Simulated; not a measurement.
# GeH₃ (doublet): one geometry, many settings

What do other methods and options give for GeH₃ (doublet) at this geometry, and how long do they take?

The runs use an electronic-structure code, Gaussian basis; the settings change from run to run.

19 further runs of the same task are left out: 11 that didn't finish, 8 set aside as unsound or not needed.

**1. What is computed**

The geometry is a PBE0/def2-TZVP stationary point (not a proven minimum). No spin-orbit coupling is included. The filled d shell of Ge may be among the frozen orbitals whatever the setting's name suggests; the logs give the count.

4 atoms, charge 0, spin multiplicity 2.

Atoms are counted from 1 here; the program's logs count them from 0.

Bond lengths: Ge1–H2 1.539 Å, Ge1–H3 1.539 Å, Ge1–H4 1.539 Å. Angles: H2–Ge1–H3 111.2°, H2–Ge1–H4 111.2°, H3–Ge1–H4 111.2°.

**2. CCSD on UHF/def2-mTZVP**

Input file in.yaml:

```yaml
crystal:
  periodic: [false, false, false]
  atoms:
    - {symbol: Ge, position_ang: [0.000034, -0.000003, -0.018730]}
    - {symbol: H, position_ang: [1.465006, 0.016889, 0.452573]}
    - {symbol: H, position_ang: [-0.748285, 1.261093, 0.448403]}
    - {symbol: H, position_ang: [-0.719150, -1.277779, 0.448837]}
basis:
  gaussian: {orbitals: def2-mTZVP}
magnetization: {spin_polarized: true, initial_magnetization: 1}
correlation: {method: ccsd, electrons: outside_noble_gas}
scf: {lower_state_search: off}
```

Launch:

```console
$ dft run in.yaml --threads 1 --pin off --events-out ev --progress --plain --max-ram 2393MiB
```

The log of the run:

```text
Functional definition: HF
  name "HF"
  cite "Fock, Z. Phys. 61, 126 (1930) doi:10.1007/BF01340294"
  parent pbe
  exchange = exact_x
  correlation = 0
these checks for a lower state are left out or cut short: stability, starts, cluster_reference, orbital_swaps, neighbouring_geometries, increment
449 factors; integrals over basis functions are off by at most 5.7e-4 eV
mean field evaluation 1: about -56519.1073 eV, gradient 7.0e0 eV
mean field evaluation 2: about -56519.1072 eV, gradient 7.0e0 eV
mean field evaluation 4: about -56519.6531 eV, gradient 1.6e0 eV
mean field evaluation 8: about -56519.6669 eV, gradient 1.3e-3 eV
mean field -56519.66689610 eV, -2077.0594480253 hartree, gradient 1.4e-6 eV, S^2 0.753870; 0 other end points of the search recorded, 0 dependent functions left out
14 core orbitals not correlated: weight in the atoms' cores, before any rotation towards them, 0.999 or more for the frozen orbitals, at most 0.000 for the correlated occupied ones
reference -56519.66689610 eV, -2077.0594480253 hartree; 4, 3 occupied and 27, 28 virtual orbitals, 449 factors
second order -1.98897198 eV of doubles, -0.00000000 eV of singles
cycle   1  -2.39910463 eV  change   -4.1e-1 eV  update   5.5e-2
cycle   2  -2.59482968 eV  change   -2.0e-1 eV  update   2.2e-2
cycle   3  -2.60063533 eV  change   -5.8e-3 eV  update   4.9e-3
cycle   4  -2.60112113 eV  change   -4.9e-4 eV  update   1.5e-3
cycle   5  -2.60090519 eV  change    2.2e-4 eV  update   5.8e-4
cycle   6  -2.60091391 eV  change   -8.7e-6 eV  update   2.2e-4
cycle   7  -2.60101757 eV  change   -1.0e-4 eV  update   5.9e-5
cycle   8  -2.60100849 eV  change    9.1e-6 eV  update   1.6e-5
cycle   9  -2.60100387 eV  change    4.6e-6 eV  update   5.8e-6
Total energy: -56522.26789996 eV, -2077.1550331545 hartree
Checks for a lower state left out: stability, starts, cluster_reference, orbital_swaps, neighbouring_geometries, increment
```

It took 0.42 s on 1 thread of Arm Neoverse V2, shared host.

From the report: ⟨S²⟩ of the determinant 0.754 (pure doublet: 0.75); correlation -2.6010 eV; T1 0.014; largest double amplitude 0.03.

**3. BCCD on UHF/6-31G**

in.yaml, as its differences from that of step 2:

```diff
@@ -8,5 +8,5 @@
 basis:
-  gaussian: {orbitals: def2-mTZVP}
+  gaussian: {orbitals: 6-31G}
 magnetization: {spin_polarized: true, initial_magnetization: 1}
-correlation: {method: ccsd, electrons: outside_noble_gas}
+correlation: {method: bccd, electrons: valence}
 scf: {lower_state_search: off}
```

The command is unchanged.

The log of the run, cut to the lines that bear on the results:

```text
Functional definition: HF
  name "HF"
  cite "Fock, Z. Phys. 61, 126 (1930) doi:10.1007/BF01340294"
  parent pbe
[...]
346 factors; integrals over basis functions are off by at most 5.1e-4 eV
[...]
mean field -56510.18645842 eV, -2076.7110483670 hartree, gradient 8.6e-6 eV, S^2 0.753809; 0 other end points of the search recorded, 0 dependent functions left out
9 core orbitals not correlated: weight in the atoms' cores, before any rotation towards them, 1.000 or more for the frozen orbitals, at most 0.000 for the correlated occupied ones
reference -56510.18645842 eV, -2076.7110483670 hartree; 9, 8 occupied and 17, 18 virtual orbitals, 346 factors
second order -5.61632961 eV of doubles, -0.00000000 eV of singles
cycle   1  -5.52201135 eV  change    9.4e-2 eV  update   5.6e-2
[...]
cycle   9  -5.78225040 eV  change   -3.5e-6 eV  update   1.1e-5
Total energy: -56515.96870882 eV, -2076.9235421497 hartree
Checks for a lower state left out: stability, starts, cluster_reference, orbital_swaps, neighbouring_geometries, increment
```

Run time: 0.54 s. Hardware: 1 thread of Arm Neoverse V2, shared host.

From the report: ⟨S²⟩ of the determinant 0.754 (pure doublet: 0.75); correlation -5.7823 eV; largest double amplitude 0.04.

**4. MP2 on ROHF/6-31G**

in.yaml, as its differences from that of step 3:

```diff
@@ -9,4 +9,4 @@
   gaussian: {orbitals: 6-31G}
-magnetization: {spin_polarized: true, initial_magnetization: 1}
-correlation: {method: bccd, electrons: valence}
-scf: {lower_state_search: off}
+magnetization: {spin_polarized: false, initial_magnetization: 1}
+correlation: {method: mp2, electrons: valence}
+output: {forces: true}
```

Same command.

The log of the run, cut to the lines that bear on the results:

```text
Functional definition: HF
  name "HF"
  cite "Fock, Z. Phys. 61, 126 (1930) doi:10.1007/BF01340294"
  parent pbe
[...]
346 factors; integrals over basis functions are off by at most 5.1e-4 eV
[...]
mean field -56510.16384804 eV, -2076.7102174506 hartree, gradient 3.5e-6 eV, S^2 0.750000; 0 other end points of the search recorded, 0 dependent functions left out
[...]
9 core orbitals not correlated: weight in the atoms' cores, before any rotation towards them, 1.000 or more for the frozen orbitals, at most 0.000 for the correlated occupied ones
reference -56510.16384804 eV, -2076.7102174506 hartree; 9, 8 occupied and 17, 18 virtual orbitals, 346 factors
second order -5.62018226 eV of doubles, -0.01318700 eV of singles
[...]
Total energy: -56515.79721729 eV, -2076.9172399523 hartree
Atom 0 at     0.000034    -0.000003    -0.018730 Å, force    -0.000009    -0.000000    -0.000717 eV/Å
Atom 1 at     1.465006     0.016889     0.452573 Å, force     0.091355     0.001048     0.000405 eV/Å
Atom 2 at    -0.748285     1.261093     0.448403 Å, force    -0.046581     0.078583     0.000142 eV/Å
Atom 3 at    -0.719150    -1.277779     0.448837 Å, force    -0.044765    -0.079631     0.000169 eV/Å
Dipole moment:     0.000039    -0.000003    -0.021451 e Å
```

Run time: 0.51 s. Hardware: 1 thread of Arm Neoverse V2, shared host.

**5. CASCI(1,5)/cc-pVDZ**

in.yaml, as its differences from that of step 4:

```diff
@@ -8,5 +8,7 @@
 basis:
-  gaussian: {orbitals: 6-31G}
+  gaussian: {orbitals: cc-pVDZ}
 magnetization: {spin_polarized: false, initial_magnetization: 1}
-correlation: {method: mp2, electrons: valence}
+correlation: {active_space: {window: {electrons: 1, orbitals: 5}, fixed_orbitals: true}}
+accuracy: high
+scf: {lower_state_search: off}
 output: {forces: true}
```

Launched as before.

The log of the run, cut to the lines that bear on the results:

```text
Functional definition: HF
  name "HF"
  cite "Fock, Z. Phys. 61, 126 (1930) doi:10.1007/BF01340294"
  parent pbe
[...]
883 factors; integrals over basis functions are off by at most 4.4e-9 eV
[...]
mean field -56518.94326001 eV, -2077.0328548897 hartree, gradient 1.4e-8 eV, S^2 0.750000; 0 other end points of the search recorded, 0 dependent functions left out
reference -56518.94326001 eV, -2077.0328548897 hartree; 18, 17 occupied and 24, 25 virtual orbitals, 883 factors
state -56518.94326001 eV, -2077.0328548897 hartree
[...]
Total energy: -56518.94326001 eV, -2077.0328548897 hartree
Atom 0 at     0.000034    -0.000003    -0.018730 Å, force     0.000057    -0.000006    -0.037699 eV/Å
Atom 1 at     1.465006     0.016889     0.452573 Å, force    -0.050586    -0.000578     0.012478 eV/Å
Atom 2 at    -0.748285     1.261093     0.448403 Å, force     0.025767    -0.043507     0.012618 eV/Å
Atom 3 at    -0.719150    -1.277779     0.448837 Å, force     0.024762     0.044091     0.012603 eV/Å
Dipole moment:     0.000058    -0.000005    -0.032062 e Å
Checks for a lower state left out: starts, cluster_reference, orbital_swaps, neighbouring_geometries, increment
```

It took 1.5 s on 1 thread of Arm Neoverse V2, shared host.

From the report: 4 determinants; active occupations 1.00, 0.00, 0.00, 0.00, 0.00. With so small a space the active step adds no correlation: the energy is the mean field's.

**6. NEVPT4(SD)(1,3)/6-31G***

Input file in.yaml:

```yaml
crystal:
  periodic: [false, false, false]
  atoms:
    - {symbol: Ge, position_ang: [0.000034, -0.000003, -0.018730]}
    - {symbol: H, position_ang: [1.465006, 0.016889, 0.452573]}
    - {symbol: H, position_ang: [-0.748285, 1.261093, 0.448403]}
    - {symbol: H, position_ang: [-0.719150, -1.277779, 0.448837]}
basis:
  gaussian: {orbitals: "6-31G*"}
magnetization: {spin_polarized: false, initial_magnetization: 1}
correlation: {method: fic_nevpt4_sd, electrons: outside_noble_gas, active_space: {window: {electrons: 1, orbitals: 3}}}
```

Same command.

The log of the run:

```text
Functional definition: HF
  name "HF"
  cite "Fock, Z. Phys. 61, 126 (1930) doi:10.1007/BF01340294"
  parent pbe
  exchange = exact_x
  correlation = 0
406 factors; integrals over basis functions are off by at most 3.6e-4 eV
mean field evaluation 1: about -56511.3515 eV, gradient 8.0e0 eV
mean field evaluation 2: about -56511.3613 eV, gradient 8.0e0 eV
mean field evaluation 4: about -56511.8293 eV, gradient 1.6e0 eV
mean field evaluation 8: about -56511.8347 eV, gradient 4.7e-4 eV
mean field -56511.83470566 eV, -2076.7716203355 hartree, gradient 1.7e-6 eV, S^2 0.750000; 0 other end points of the search recorded, 0 dependent functions left out
reference -56511.83470566 eV, -2076.7716203355 hartree; 18, 17 occupied and 23, 24 virtual orbitals, 406 factors
state -56511.83470566 eV, -2076.7716203355 hartree
state -56511.83470566 eV, -2076.7716203355 hartree; corrected -56514.35062300 eV, -2076.8640785927 hartree
WARN: 2 active orbitals are nearly empty or full. The corrections depend on them more than the energy does, and are more stable in an active space without them
Total energy: -56514.35062300 eV, -2076.8640785927 hartree
```

Wall time 1.1 s (1 thread of Arm Neoverse V2, shared host).

From the report: 2 determinants; active occupations 1.00, 0.00, 0.00. The report marks this result as in doubt.

**7. CCSD/6-31G**

in.yaml, as its differences from that of step 6:

```diff
@@ -8,4 +8,6 @@
 basis:
-  gaussian: {orbitals: "6-31G*"}
+  gaussian: {orbitals: 6-31G, fitting: {mean_field: def2-universal-jkfit}}
 magnetization: {spin_polarized: false, initial_magnetization: 1}
-correlation: {method: fic_nevpt4_sd, electrons: outside_noble_gas, active_space: {window: {electrons: 1, orbitals: 3}}}
+hamiltonian: {xc: {name: r2SCAN}, pseudopotentials: {relativity: scalar}}
+correlation: {method: ccsd, electrons: outside_noble_gas}
+scf: {lower_state_search: light}
```

Launched as before.

The log of the run, cut to the lines that bear on the results:

```text
Functional definition: r2SCAN
  name "r2SCAN"
  cite "Furness, Kaplan, Ning, Perdew & Sun, J. Phys. Chem. Lett. 11, 8208 (2020) doi:10.1021/acs.jpclett.0c02405"
  cite "Furness, Kaplan, Ning, Perdew & Sun, J. Phys. Chem. Lett. 11, 9248 (2020) doi:10.1021/acs.jpclett.0c03077"
  parent r2scan
[...]
320 factors; integrals over basis functions are off by at most 8.2e-2 eV
[...]
mean field -57027.45656957 eV, -2095.7203743332 hartree, gradient 8.3e-7 eV, S^2 0.750000; 0 other end points of the search recorded, 0 dependent functions left out
[...]
14 core orbitals not correlated: weight in the atoms' cores, before any rotation towards them, 0.998 or more for the frozen orbitals, at most 0.001 for the correlated occupied ones
reference -56982.61016155 eV, -2094.0722992367 hartree; 4, 3 occupied and 17, 18 virtual orbitals, 320 factors
second order -1.41599677 eV of doubles, -0.14908841 eV of singles
cycle   1  -1.89939947 eV  change   -3.4e-1 eV  update   4.8e-2
[...]
cycle   9  -2.06604491 eV  change   -2.9e-6 eV  update   3.3e-6
Total energy: -56984.67620647 eV, -2094.1482249868 hartree
Relativity: scalar
```

Run time: 1.7 s. Hardware: 1 thread of Arm Neoverse V2, shared host.

From the report: correlation -2.0660 eV; T1 0.020; largest double amplitude 0.04. The orbitals are Kohn-Sham ones, so correlation energy and T1 don't compare with those on Hartree-Fock orbitals.

**8. The runs in one table**

 † marks a result that the program doubts.

| level | correlated | functions | energy (eV) | time |
| --- | --- | --- | --- | --- |
| CCSD on UHF/def2-mTZVP | outside noble gas | 45 | -56522.2679 | 0.42 s |
| BCCD on UHF/6-31G | valence | 35 | -56515.9687 | 0.54 s |
| MP2 on ROHF/6-31G | valence | 35 | -56515.7972 | 0.51 s |
| CASCI(1,5)/cc-pVDZ |  | 42 | -56518.9433 | 1.5 s |
| NEVPT4(SD)(1,3)/6-31G* † | outside noble gas | 41 | -56514.3506 | 1.1 s |
| CCSD/6-31G (on r2SCAN orbitals, relativity set) | outside noble gas | 35 | -56984.6762 | 1.7 s |

**9. What came out**

| quantity | value |
| --- | --- |
| runs | 6 |
| quickest | CCSD on UHF/def2-mTZVP, 0.42 s |
| slowest | CCSD/6-31G (on r2SCAN orbitals, relativity set), 1.7 s |

**Reading.** Total energies in different bases, with other cores or another treatment of relativity can't be set against each other. CCSD/6-31G (on r2SCAN orbitals, relativity set) took 4 times as long as CCSD on UHF/def2-mTZVP; the jobs differ in more than the method.
